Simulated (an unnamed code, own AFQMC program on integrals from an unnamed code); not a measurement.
**ZrCH3 (doublet): AFQMC on the coupled-cluster ladder at distance Zr1–C2 = 2.657 Å, def2-SVP**

Aim: compute ZrCH3 (doublet) with auxiliary-field quantum Monte Carlo on the same integrals as coupled cluster, and set the energies side by side.

Method: def2-SVP, frozen cores; program: unnamed code, Gaussian basis, and an in-house AFQMC program on its integrals; all values are calculated.

To be run: PBE (unrestricted); CCSD(T) on UHF; CCSDT(Q) on UHF; r2SCAN (unrestricted); PBE0 (unrestricted); B3LYP (unrestricted); wB97M-V (unrestricted); B2PLYP (unrestricted); Phaseless AFQMC, CISD trial on UHF; Phaseless AFQMC, single-determinant trial on UHF; Free-projection AFQMC, CISD trial on UHF.

7 further runs of the same task are left out: 1 for a known fault of the program, 6 that didn't finish.

### Step 1. What is computed

The geometry derives from a PBE0/def2-TZVP stationary point (not a proven minimum). One bond is set to the value named and the two fragments are kept rigid. No spin-orbit coupling is included. Elements past krypton take def2 core potentials.

5 atoms, charge 0, spin multiplicity 2.

Atoms are counted from 1 here; the program's logs count them from 0.

Bond lengths: Zr1–C2 2.657 Å, C2–H3 1.100 Å, C2–H4 1.098 Å, C2–H5 1.098 Å. Angles: Zr1–C2–H3 106.5°, Zr1–C2–H4 111.6°, Zr1–C2–H5 111.6°, H3–C2–H4 109.0°, H3–C2–H5 109.0°, H4–C2–H5 109.0°.

### Step 2. PBE (unrestricted)

in.yaml reads:

```yaml
crystal:
  periodic: [false, false, false]
  atoms:
    - {symbol: Zr, position_ang: [0.000000, 0.000116, 0.386576]}
    - {symbol: C, position_ang: [0.000000, 0.003772, -2.270422]}
    - {symbol: H, position_ang: [-0.000116, -1.050599, -2.585255]}
    - {symbol: H, position_ang: [0.893681, 0.497471, -2.673705]}
    - {symbol: H, position_ang: [-0.893571, 0.497668, -2.673705]}
basis:
  gaussian: {orbitals: def2-SVP}
magnetization: {spin_polarized: true, initial_magnetization: 1}
hamiltonian: {xc: {name: PBE}}
output: {orbitals: {seedname: orbitals}}
```

On the command line:

```bash
$ dft run in.yaml --threads 1 --pin off --events-out ev --progress --plain --max-ram 8192MiB --backend cpu
```

What it wrote:

```text
Functional definition: PBE
  name "PBE"
  cite "Perdew, Burke & Ernzerhof, Phys. Rev. Lett. 77, 3865 (1996) doi:10.1103/PhysRevLett.77.3865"
  parent pbe
  parameter kappa = 0.804
  parameter beta = 0.06672455060314922
  exchange = pbe_x(kappa = kappa, mu = beta*pi^2/3)
  correlation = pbe_c(beta = beta)
610 factors; their error is unknown
mean field evaluation 1: about -2348.8756 eV, gradient 4.1e1 eV
mean field evaluation 2: about -2130.7703 eV, gradient 1.1e2 eV
mean field evaluation 4: about -2349.0974 eV, gradient 3.2e1 eV
mean field evaluation 8: about -2359.4087 eV, gradient 1.6e0 eV
mean field evaluation 16: about -2359.4446 eV, gradient 3.6e-2 eV
mean field evaluation 32: about -2359.4446 eV, gradient 5.8e-5 eV
mean field evaluation 64: about -2359.4224 eV, gradient 1.7e-6 eV
mean field evaluation 96: about -2359.4428 eV, gradient 1.9e-5 eV
mean field evaluation 128: about -2358.9014 eV, gradient 5.3e-1 eV
mean field -2359.44463239 eV, -86.7079909515 hartree, gradient 8.3e-6 eV, S^2 1.511661; 9 other end points of the search recorded, 0 dependent functions left out
reference -2359.44467390 eV, -86.7079924767 hartree; 11, 10 occupied and 49, 50 virtual orbitals, 610 factors
Total energy: -2359.44467390 eV, -86.7079924767 hartree
```

It took 28 s on 1 thread of AMD EPYC 7R13 (Zen 3), shared host; peak memory 1.7 GiB.

From the report: ⟨S²⟩ of the determinant 1.512 (pure doublet: 0.75). The determinant is far from a pure spin state, so its energy mixes those of several spin states (harmless only where they are near-degenerate, as at dissociation).

### Step 3. CCSD(T) on UHF

in.yaml, as its differences from that of step 2:

```diff
@@ -11,3 +11,2 @@
 magnetization: {spin_polarized: true, initial_magnetization: 1}
-hamiltonian: {xc: {name: PBE}}
-output: {orbitals: {seedname: orbitals}}
+correlation: {method: ccsd_t, electrons: outside_noble_gas, hamiltonian_folder: ham}
```

On the command line:

```bash
$ dft run in.yaml --threads 1 --pin off --events-out ev --progress --plain --max-ram 24576MiB --backend cuda --devices 0, --max-vram 18GiB
```

What it wrote, cut to the lines that bear on the results:

```text
Functional definition: HF
  name "HF"
  cite "Fock, Z. Phys. 61, 126 (1930) doi:10.1007/BF01340294"
  parent pbe
[...]
634 factors; integrals over basis functions are off by at most 1.1e-3 eV
[...]
mean field -2339.93332106 eV, -85.9909634851 hartree, gradient 8.1e-6 eV, S^2 1.534592; 43 other end points of the search recorded, 0 dependent functions left out
determinant -2339.93332106 eV, -85.9909634851 hartree, with singles and doubles -2345.93567782 eV, -86.2115460276 hartree
determinant -2339.93288625 eV, -85.9909475062 hartree, with singles and doubles -2345.93528466 eV, -86.2115315791 hartree
determinant -2339.69572285 eV, -85.9822319120 hartree, with singles and doubles -2345.74080857 eV, -86.2043847147 hartree
determinant -2339.69223677 eV, -85.9821038009 hartree, with singles and doubles -2345.73671100 eV, -86.2042341317 hartree
[...]
determinant -2339.39898111 eV, -85.9713268541 hartree, with singles and doubles -2345.59186385 eV, -86.1989110972 hartree
determinant -2339.36904755 eV, -85.9702268163 hartree, with singles and doubles -2345.57127890 eV, -86.1981546142 hartree
determinant -2339.16143848 eV, -85.9625973236 hartree, with singles and doubles -2345.65311736 eV, -86.2011621222 hartree
determinant -2339.15527268 eV, -85.9623707345 hartree, with singles and doubles -2345.64791384 eV, -86.2009708963 hartree
5 core orbitals not correlated: weight in the atoms' cores, before any rotation towards them, 0.999 or more for the frozen orbitals, at most 0.000 for the correlated occupied ones
reference -2339.93332106 eV, -85.9909634851 hartree; 6, 5 occupied and 49, 50 virtual orbitals, 634 factors
second order -5.06387610 eV of doubles, -0.00000000 eV of singles
cycle   1  -6.04834425 eV  change   -9.9e-7 eV  update   7.9e-6
perturbative correction -0.22226795 eV, -0.0081681964 hartree
Total energy: -2346.20393325 eV, -86.2214042328 hartree
```

It took 36 s on 1 × NVIDIA H100 80GB HBM3 with 1 thread of AMD EPYC 7R13 (Zen 3), shared host; peak host memory 1.7 GiB.

From the report: ⟨S²⟩ of the determinant 1.535 (pure doublet: 0.75); correlation -6.2706 eV; T1 0.079; largest double amplitude 0.10. The determinant is far from a pure spin state, so its energy mixes those of several spin states (harmless only where they are near-degenerate, as at dissociation).

This run also writes the integrals to the folder ham.

### Step 4. CCSDT(Q) on UHF

in.yaml, as its differences from that of step 3:

```diff
@@ -11,2 +11,2 @@
 magnetization: {spin_polarized: true, initial_magnetization: 1}
-correlation: {method: ccsd_t, electrons: outside_noble_gas, hamiltonian_folder: ham}
+correlation: {method: ccsdt_q, electrons: outside_noble_gas}
```

Launched as before.

What it wrote, cut to the lines that bear on the results:

```text
Functional definition: HF
  name "HF"
  cite "Fock, Z. Phys. 61, 126 (1930) doi:10.1007/BF01340294"
  parent pbe
[...]
1130 factors; integrals over basis functions are off by at most 1.9e-7 eV
[...]
mean field -2339.93332952 eV, -85.9909637960 hartree, gradient 1.5e-6 eV, S^2 1.534594; 42 other end points of the search recorded, 0 dependent functions left out
determinant -2339.93332952 eV, -85.9909637960 hartree, with singles and doubles -2345.93568701 eV, -86.2115463651 hartree
determinant -2339.93289466 eV, -85.9909478154 hartree, with singles and doubles -2345.93529338 eV, -86.2115318998 hartree
determinant -2339.69573171 eV, -85.9822322374 hartree, with singles and doubles -2345.74081921 eV, -86.2043851056 hartree
determinant -2339.69224572 eV, -85.9821041298 hartree, with singles and doubles -2345.73672080 eV, -86.2042344919 hartree
[...]
determinant -2339.39899079 eV, -85.9713272101 hartree, with singles and doubles -2345.59191863 eV, -86.1989131102 hartree
determinant -2339.36905710 eV, -85.9702271670 hartree, with singles and doubles -2345.57128612 eV, -86.1981548795 hartree
determinant -2339.16144640 eV, -85.9625976147 hartree, with singles and doubles -2345.65312902 eV, -86.2011625508 hartree
determinant -2339.15528072 eV, -85.9623710301 hartree, with singles and doubles -2345.64792320 eV, -86.2009712403 hartree
5 core orbitals not correlated: weight in the atoms' cores, before any rotation towards them, 0.999 or more for the frozen orbitals, at most 0.000 for the correlated occupied ones
reference -2339.93332952 eV, -85.9909637960 hartree; 6, 5 occupied and 49, 50 virtual orbitals, 1130 factors
second order -5.06389268 eV of doubles, -0.00000000 eV of singles
cycle   1  -5.56876067 eV  change   -5.0e-1 eV  update   9.2e-2
[...]
cycle  11  -6.33368601 eV  change    8.2e-7 eV  update   1.3e-6
perturbative correction -0.02219557 eV, -0.0008156720 hartree
Total energy: -2346.28921110 eV, -86.2245381358 hartree
```

Run time: 45 s. Hardware: 1 × NVIDIA H100 80GB HBM3 with 1 thread of AMD EPYC 7R13 (Zen 3), shared host; peak host memory 1.7 GiB.

From the report: ⟨S²⟩ of the determinant 1.535 (pure doublet: 0.75); correlation -6.3559 eV; T1 0.098; largest double amplitude 0.15. The determinant is far from a pure spin state, so its energy mixes those of several spin states (harmless only where they are near-degenerate, as at dissociation).

### Step 5. r2SCAN (unrestricted)

in.yaml, as its differences from that of step 4:

```diff
@@ -11,2 +11,2 @@
 magnetization: {spin_polarized: true, initial_magnetization: 1}
-correlation: {method: ccsdt_q, electrons: outside_noble_gas}
+hamiltonian: {xc: {name: r2SCAN}}
```

On the command line:

```bash
$ dft run in.yaml --threads 1 --pin off --events-out ev --progress --plain --max-ram 8192MiB --backend cpu
```

What it wrote, cut to the lines that bear on the results:

```text
Functional definition: r2SCAN
  name "r2SCAN"
  cite "Furness, Kaplan, Ning, Perdew & Sun, J. Phys. Chem. Lett. 11, 8208 (2020) doi:10.1021/acs.jpclett.0c02405"
  cite "Furness, Kaplan, Ning, Perdew & Sun, J. Phys. Chem. Lett. 11, 9248 (2020) doi:10.1021/acs.jpclett.0c03077"
  parent r2scan
[...]
610 factors; their error is unknown
[...]
mean field -2360.68372161 eV, -86.7535266402 hartree, gradient 6.7e-6 eV, S^2 1.606069; 6 other end points of the search recorded, 0 dependent functions left out
reference -2360.68374909 eV, -86.7535276501 hartree; 11, 10 occupied and 49, 50 virtual orbitals, 610 factors
Total energy: -2360.68374909 eV, -86.7535276501 hartree
```

Wall time 60 s (1 thread of AMD EPYC 7R13 (Zen 3), shared host); peak memory 1.7 GiB.

From the report: ⟨S²⟩ of the determinant 1.606 (pure doublet: 0.75). The determinant is far from a pure spin state, so its energy mixes those of several spin states (harmless only where they are near-degenerate, as at dissociation).

### Step 6. PBE0 (unrestricted)

in.yaml, as its differences from that of step 5:

```diff
@@ -11,2 +11,3 @@
 magnetization: {spin_polarized: true, initial_magnetization: 1}
-hamiltonian: {xc: {name: r2SCAN}}
+hamiltonian: {xc: {name: PBE0}}
+output: {orbitals: {seedname: orbitals}}
```

Same command.

What it wrote:

```text
Functional definition: PBE0
  name "PBE0"
  cite "Adamo & Barone, J. Chem. Phys. 110, 6158 (1999) doi:10.1063/1.478522"
  cite "Perdew, Burke & Ernzerhof, Phys. Rev. Lett. 77, 3865 (1996) doi:10.1103/PhysRevLett.77.3865"
  parent pbe
  parameter a = 0.25
  parameter kappa = 0.804
  parameter beta = 0.06672455060314922
  exchange = (1 - a)*pbe_x(kappa = kappa, mu = beta*pi^2/3) + a*exact_x
  correlation = pbe_c(beta = beta)
685 factors; their error is unknown
mean field evaluation 1: about -2351.1826 eV, gradient 3.5e1 eV
mean field evaluation 2: about -2168.2186 eV, gradient 1.3e2 eV
mean field evaluation 4: about -2358.2540 eV, gradient 6.0e0 eV
mean field evaluation 8: about -2358.6045 eV, gradient 5.6e-1 eV
mean field evaluation 16: about -2359.0446 eV, gradient 3.3e-2 eV
mean field evaluation 32: about -2359.0436 eV, gradient 4.3e-2 eV
mean field -2359.04455925 eV, -86.6932885346 hartree, gradient 9.9e-6 eV, S^2 1.535185; 5 other end points of the search recorded, 0 dependent functions left out
reference -2359.04459150 eV, -86.6932897198 hartree; 11, 10 occupied and 49, 50 virtual orbitals, 685 factors
Total energy: -2359.04459150 eV, -86.6932897198 hartree
```

Run time: 14 s. Hardware: 1 thread of AMD EPYC 7R13 (Zen 3), shared host; peak memory 1.7 GiB.

From the report: ⟨S²⟩ of the determinant 1.535 (pure doublet: 0.75). The determinant is far from a pure spin state, so its energy mixes those of several spin states (harmless only where they are near-degenerate, as at dissociation).

### Step 7. B3LYP (unrestricted)

in.yaml, as its differences from that of step 6:

```diff
@@ -11,3 +11,2 @@
 magnetization: {spin_polarized: true, initial_magnetization: 1}
-hamiltonian: {xc: {name: PBE0}}
-output: {orbitals: {seedname: orbitals}}
+hamiltonian: {xc: {name: B3LYP}}
```

Launched as before.

What it wrote, cut to the lines that bear on the results:

```text
Functional definition: B3LYP
  name "B3LYP"
  cite "Stephens, Devlin, Chabalowski & Frisch, J. Phys. Chem. 98, 11623 (1994) doi:10.1021/j100096a001"
  cite "Becke, Phys. Rev. A 38, 3098 (1988) doi:10.1103/PhysRevA.38.3098"
  cite "Lee, Yang & Parr, Phys. Rev. B 37, 785 (1988) doi:10.1103/PhysRevB.37.785"
  cite "Vosko, Wilk & Nusair, Can. J. Phys. 58, 1200 (1980) doi:10.1139/p80-159"
[...]
654 factors; their error is unknown
[...]
mean field -2361.43921165 eV, -86.7812903872 hartree, gradient 8.5e-6 eV, S^2 1.414001; 5 other end points of the search recorded, 0 dependent functions left out
reference -2361.43942133 eV, -86.7812980927 hartree; 11, 10 occupied and 49, 50 virtual orbitals, 654 factors
Total energy: -2361.43942133 eV, -86.7812980927 hartree
```

It took 18 s on 1 thread of AMD EPYC 7R13 (Zen 3), shared host; peak memory 1.7 GiB.

From the report: ⟨S²⟩ of the determinant 1.414 (pure doublet: 0.75). The determinant is far from a pure spin state, so its energy mixes those of several spin states (harmless only where they are near-degenerate, as at dissociation).

(Continued in part 2 of 2.)
